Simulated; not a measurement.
# TiSb: response to strain, part 2 of 2

TiSb is deformed so: equal xx and yy strain of +1 %. What stress and forces result, by LAPW, PAW and all-electron datasets made for the crystal?

DFT LDA; a database cell (COD). «Crystal datasets» are all-electron PAW datasets made for this crystal.

## Step 5: All-electron PAW on datasets made for the crystal

input.yaml

```yaml
crystal:
  lattice:
    - [4.1443321081, 0.0, 0.0]
    - [-2.0721660541, 3.5890968874, 0.0]
    - [0.0, 0.0, 6.2836]
  atoms:
    - { symbol: Ti, position: [0.0, 0.0, 0.0] }
    - { symbol: Ti, position: [0.0, 0.0, 0.5] }
    - { symbol: Sb, position: [0.3333333333, 0.6666666667, 0.25] }
    - { symbol: Sb, position: [0.6666666667, 0.3333333333, 0.75] }
kpoints:
  mp_grid: { grid: [12, 12, 7] }
scf:
  occupations: { method: fermi_dirac, width: 0.03 }
hamiltonian:
  xc: lda
  pseudopotentials: { kind: all_electron, datasets: crystal }
output:
  forces: true
  stress: true
  eigenvalues: true
  efg: { contact_densities: true }
```

The run is started by

```sh
$ dft run input.yaml --threads 1 --pin off --max-ram 4096MiB --backend cpu --events-out ev --progress --plain --runs-dir out
```

Log:

```text
hamiltonian.pseudopotentials.datasets: crystal makes datasets for this crystal and solves the spheres of its atoms anew in each pass: cutoff 240.0 eV, the density's 960.0 eV; for an error of 0.50 meV an atom under PBE, 2.0 meV for the cell; an energy difference from a run of another recipe may be off by several times the error for the cell, under r2SCAN by more, where some 0.1 meV an atom stays at smaller errors; Ti in spheres of 1.376 Å, 12 of its electrons in bands; Sb in spheres of 1.376 Å, 15 of its electrons in bands
band count auto-derived: 39 (N_el = 54.0; filled up to band 27; 33 by the electrons, moments and atoms)
Sb: output.efg is read without spin–orbit coupling, which moves field gradients at and beside such atoms by some per cent and up to a factor of two; PAW files take it under magnetization.noncollinear and magnetization.spin_orbit
Engine: dft
Pseudopotentials: kind: all_electron
Pseudopotential: Ti, paw, valence charge 12, recommended cutoff 240 eV (normal), Koelling and Harmon's equation, gaussian nucleus
Pseudopotential: Sb, paw, valence charge 15, recommended cutoff 240 eV (normal), Koelling and Harmon's equation, gaussian nucleus
Functional definition: SPW92
  exchange = slater_x
  correlation = pw_c
Crystal: 4 atoms, lattice volume = 93.465 Å³
Basis set: ecut = 240 eV, 783 PW (Γ)
Bands: 39, of which v1, the nominal top of the filled ones, is band 27 counted from 1 (26 counted from 0)
Symmetry: 24 space group operations
Space group: P63/mmc (ITA 194), of the structure as read, at distance tolerance 4.5e-5 Å
k-points: 76 of 1008
Non-local potential: Ti, projectors of the file, l = 0: 2, l = 1: 2, l = 2: 2
Non-local potential: Sb, projectors of the file, l = 0: 1, l = 1: 1, l = 2: 2
PAW form: soft (Blöchl's): semilocal exchange-correlation on the pseudo side does not see the compensation charge
PAW one-centre angular grid: Ti, 590 points (default); XC on its mesh's 1951 points in the sphere
PAW one-centre angular grid: Sb, 590 points (default); XC on its mesh's 1863 points in the sphere
Initial density: superposition of atomic densities (neutral atoms: chi_scale 0, normalization atom)
Initial wavefunctions: pseudopotential atomic-orbital guess
Functional: x = slater, c = lda
iter 1 solved again at ethr=2.09e-3 eV; its pass at ethr=1.00e-1 eV (dr2=1.13e0 eV) is discarded
SCF iter   1: F=—  HF=-398809.708455 eV  |F-HF|=—  |Δ(HF+E_count)|=         —  Δρ=3.24e-2  dr2=1.14e0  ethr=2.09e-3  ⟨swp⟩=3.4  Hψ=14965  notcnv=0
preconditioner: auto → Kerker (q_TF=auto, 2.490 Å⁻¹)  [metal: Δε(μ)=0.006 eV  Ē_g=6.772 eV  σ=0.030 eV  W_gap=0.05  n_scr=22 (ndim 8)  ℏωp=16.3 eV  f_vac=0.000  D(μ)=2.76/eV (n_scr^D=22)]
SCF iter   2: F=—  HF=-398809.415059 eV  |F-HF|=—  |Δ(HF+E_count)|=   2.93e-1  Δρ=1.69e-2  dr2=4.00e-1  ethr=2.09e-3  ⟨swp⟩=3.2  Hψ=6785  notcnv=0  defer=3
SCF iter   3: F=—  HF=-398809.343909 eV  |F-HF|=—  |Δ(HF+E_count)|=   7.12e-2  Δρ=9.09e-3  dr2=1.04e-1  ethr=7.41e-4  ⟨swp⟩=3.4  Hψ=6251  notcnv=0  defer=3
SCF iter   4: F=—  HF=-398809.306922 eV  |F-HF|=—  |Δ(HF+E_count)|=   3.70e-2  Δρ=5.06e-3  dr2=4.75e-2  ethr=1.92e-4  ⟨swp⟩=3.5  Hψ=8214  notcnv=0  defer=4
iter 5 solved again at ethr=7.10e-6 eV; its pass at ethr=8.80e-5 eV (dr2=3.84e-3 eV) is discarded
SCF iter   5: F=—  HF=-398809.300778 eV  |F-HF|=—  |Δ(HF+E_count)|=   6.14e-3  Δρ=1.89e-3  dr2=3.81e-3  ethr=7.10e-6  ⟨swp⟩=2.2  Hψ=12853  notcnv=0  defer=14
SCF iter   6: F=—  HF=-398809.300836 eV  |F-HF|=—  |Δ(HF+E_count)|=   5.86e-5  Δρ=1.52e-3  dr2=2.78e-3  ethr=7.06e-6  ⟨swp⟩=2.2  Hψ=5104  notcnv=0  defer=11
SCF iter   7: F=—  HF=-398809.300338 eV  |F-HF|=—  |Δ(HF+E_count)|=   4.98e-4  Δρ=2.63e-4  dr2=9.88e-5  ethr=5.14e-6  ⟨swp⟩=3.1  Hψ=5842  notcnv=0  defer=4
SCF iter   8: F=—  HF=-398809.300352 eV  |F-HF|=—  |Δ(HF+E_count)|=   1.35e-5  Δρ=1.85e-4  dr2=5.05e-5  ethr=1.83e-7  ⟨swp⟩=3.1  Hψ=5448  notcnv=0  defer=5
SCF iter   9: F=—  HF=-398809.300341 eV  |F-HF|=—  |Δ(HF+E_count)|=   1.10e-5  Δρ=5.58e-5  dr2=3.61e-6  ethr=9.36e-8  ⟨swp⟩=3.2  Hψ=5300  notcnv=0  defer=3
SCF iter  10: F=—  HF=-398809.300341 eV  |F-HF|=—  |Δ(HF+E_count)|=   6.48e-7  Δρ=2.35e-5  dr2=7.86e-7  ethr=6.68e-9  ⟨swp⟩=3.1  Hψ=5470  notcnv=0  defer=5
SCF iter  11: F=-398809.300341 eV  HF=-398809.300341 eV  |F-HF|=9.78e-9  |Δ(HF+E_count)|=   1.65e-7  Δρ=2.71e-6  dr2=1.45e-8  ethr=1.46e-9  ⟨swp⟩=3.1  Hψ=5294  notcnv=0  defer=4
SCF 1 converged in 11 iterations: F = -398809.300342 eV  dr2 = 1.45e-8
  Residual-converged pass: ⟨swp⟩=3.9  Hψ=7186  notcnv=0  max |occ|·‖R‖ = 6.6e-6 eV (tolerance 6.7e-6 eV)  dr2=1.29e-8  dr2_onsite=4.60e-9  max |Δocc| = 3.3e-10
SCF converged after 11 iterations
Free energy (F): -398809.300342 eV
Harris-Foulkes:  -398809.300342 eV  (|F-HF|=9.78e-9)
Internal energy: -398809.288757 eV  (E = F + TS)
E sigma→0 (E₀):  -398809.294550 eV
Entropy (-TS):   -0.011585 eV (-2.896 meV/atom)
Past the cutoff: the bands carry plane waves up to 1.75 times it, of which those up to 1.5 times it add -0.000354 eV an atom, each by itself; the spheres take 0.000541 eV an atom off the energy for waves past 1.75 times it
By the cutoff:   a pressure is off by up to 0.008 GPa (1.2 times the spheres' own share and the shells' term, over an atom's volume, and 0.004 GPa: a bound that held against runs at twice the plane waves)
Past the cutoffs: a stress includes 0.0021 GPa for waves and charges beyond them, in addition to the slope of what the spheres take
In the spheres:  the bands' charges fall short by 1.1e-6 e at most (sound up to 1e-3)
Fermi energy:    12.987839 eV
--- Per-component energies (eV) ---
  The terms above E_closure are by the made datasets' own strengths, without shells solved beside the bands.
--- Forces (eV/Å), atoms counted from 1 ---
  atom   1  Ti     0.00000000    -0.00000000    -0.00000000
  atom   2  Ti     0.00000000    -0.00000000    -0.00000000
  atom   3  Sb    -0.00000000     0.00000000    -0.00000000
  atom   4  Sb     0.00000000    -0.00000000     0.00000000
  max |Σ_I F_I| component: 2.31e-18 eV/Å
--- Stress (GPa, compression-positive) ---
       -9.624599       0.000000      -0.000000
        0.000000      -9.624599      -0.000000
       -0.000000      -0.000000      -9.891457
  P = ⅓ Tr σ = -9.7136 GPa (-97.136 kbar)
--- PAW observables at the nuclei: V_zz in 10²¹ V/m², potentials from the cell's mean, atoms counted from 1 ---
  atom   1  Ti V_zz =    -5.608159   η = 0.0000   by run symmetry: allowed
            electrostatic potential = -2526.474311 V   contact ρ = 56462.206769 e/Å³
  atom   2  Ti V_zz =    -5.608159   η = 0.0000   by run symmetry: allowed
            electrostatic potential = -2526.474311 V   contact ρ = 56462.206769 e/Å³
  atom   3  Sb V_zz =    +3.187025   η = 0.0000   by run symmetry: allowed
            electrostatic potential = -8406.704884 V   contact ρ = 1344566.705478 e/Å³
  atom   4  Sb V_zz =    +3.187025   η = 0.0000   by run symmetry: allowed
            electrostatic potential = -8406.704884 V   contact ρ = 1344566.705478 e/Å³
--- Band table (eV; the first three rows and the last of 76) ---
  k-point 0: bands = ["-43.9028", "-43.8862", "-20.5494", "-20.5494", "-20.5303", "-20.5303", "-20.4008", "-20.2209", "-15.5090", "-15.5090", "-15.4890", "-15.4890", "-15.4820", "-15.4782", "-15.4765", "-15.4765", "-15.4683", "-15.4683", "1.9268", "4.0940", "7.9140", "10.5069", "10.5069", "11.9641", "12.6973", "12.6973", "12.9643", "12.9643", "13.8125", "13.8125", "14.1676", "14.1676", "14.6133", "15.6496", "16.4999"]
  k-point 1: bands = ["-43.9020", "-43.8871", "-20.5484", "-20.5484", "-20.5312", "-20.5312", "-20.3920", "-20.2299", "-15.5080", "-15.5080", "-15.4900", "-15.4900", "-15.4818", "-15.4784", "-15.4761", "-15.4761", "-15.4687", "-15.4687", "1.9967", "3.9007", "8.2163", "10.5732", "10.5732", "11.9510", "12.6194", "12.6194", "12.7436", "12.7436", "13.7647", "13.7647", "14.2444", "14.5340", "14.5340", "15.3000", "16.8166"]
  k-point 2: bands = ["-43.8997", "-43.8894", "-20.5458", "-20.5458", "-20.5339", "-20.5339", "-20.3673", "-20.2551", "-15.5052", "-15.5052", "-15.4928", "-15.4928", "-15.4812", "-15.4789", "-15.4750", "-15.4750", "-15.4699", "-15.4699", "2.2030", "3.4601", "8.9755", "10.7703", "10.7703", "11.7267", "12.0541", "12.0541", "12.8776", "12.8776", "13.5815", "13.5815", "13.7065", "14.7008", "15.2206", "15.2206", "17.0279"]
  k-point 75: bands = ["-43.8956", "-43.8920", "-20.5510", "-20.5510", "-20.5453", "-20.5453", "-20.3310", "-20.2918", "-15.5029", "-15.4991", "-15.4991", "-15.4979", "-15.4750", "-15.4750", "-15.4701", "-15.4701", "-15.4685", "-15.4665", "3.9302", "3.9302", "8.9764", "8.9764", "9.2498", "9.7963", "11.1538", "11.1538", "13.2377", "13.2377", "13.3520", "13.6233", "14.1622", "14.1622", "14.2997", "14.2997", "16.9480"]
```

Wall time 36 s (1 thread of Arm Neoverse V1, shared host); peak memory 0.82 GiB.

This run gives: pressure -9.71 GPa; no gap; Vzz Ti1 -5.61 (η = 0.00), Sb3 3.19 (η = 0.00) (10²¹ V/m²).

## Step 6: Side by side

Stress (GPa, compression positive):

| method | xx | yy | zz | yz | xz | xy |
| --- | --- | --- | --- | --- | --- | --- |
| LAPW | -9.63 | -9.63 | -9.89 | 0.00 | 0.00 | 0.00 |
| PAW | -9.64 | -9.64 | -9.90 | 0.00 | 0.00 | 0.00 |
| crystal datasets | -9.62 | -9.62 | -9.89 | 0.00 | 0.00 | 0.00 |

| method | pressure (GPa) | Vzz Ti1 (10²¹ V/m²) | Vzz Sb3 (10²¹ V/m²) | SCF cycles, by the record's count |
| --- | --- | --- | --- | --- |
| LAPW | -9.71 | – | – | 10 |
| PAW | -9.73 | -5.51 | 3.15 | 7 |
| crystal datasets | -9.71 | -5.61 | 3.19 | 11 |

## Step 7: Outcome

This closing draws on all 2 parts.

| quantity | value |
| --- | --- |
| pressure | LAPW -9.71, PAW -9.73, crystal datasets -9.71 GPa |
| largest shear or deviatoric stress (LAPW) | 0.18 GPa |

What this shows: The largest part of the stress beyond the pressure is 0.18 GPa in size, in the zz component; the atoms are carried along and not relaxed. No run of the undeformed cell stands beside it, so pressure and stress hold what the given cell had before the change, as far as its symmetry allows. PAW: stress within 0.02 GPa of LAPW. Crystal datasets: stress within 0.01 GPa of LAPW. Spin-orbit coupling is left out, though the cell holds Sb; in elements this heavy it can shift bands and gaps by tenths of an eV.
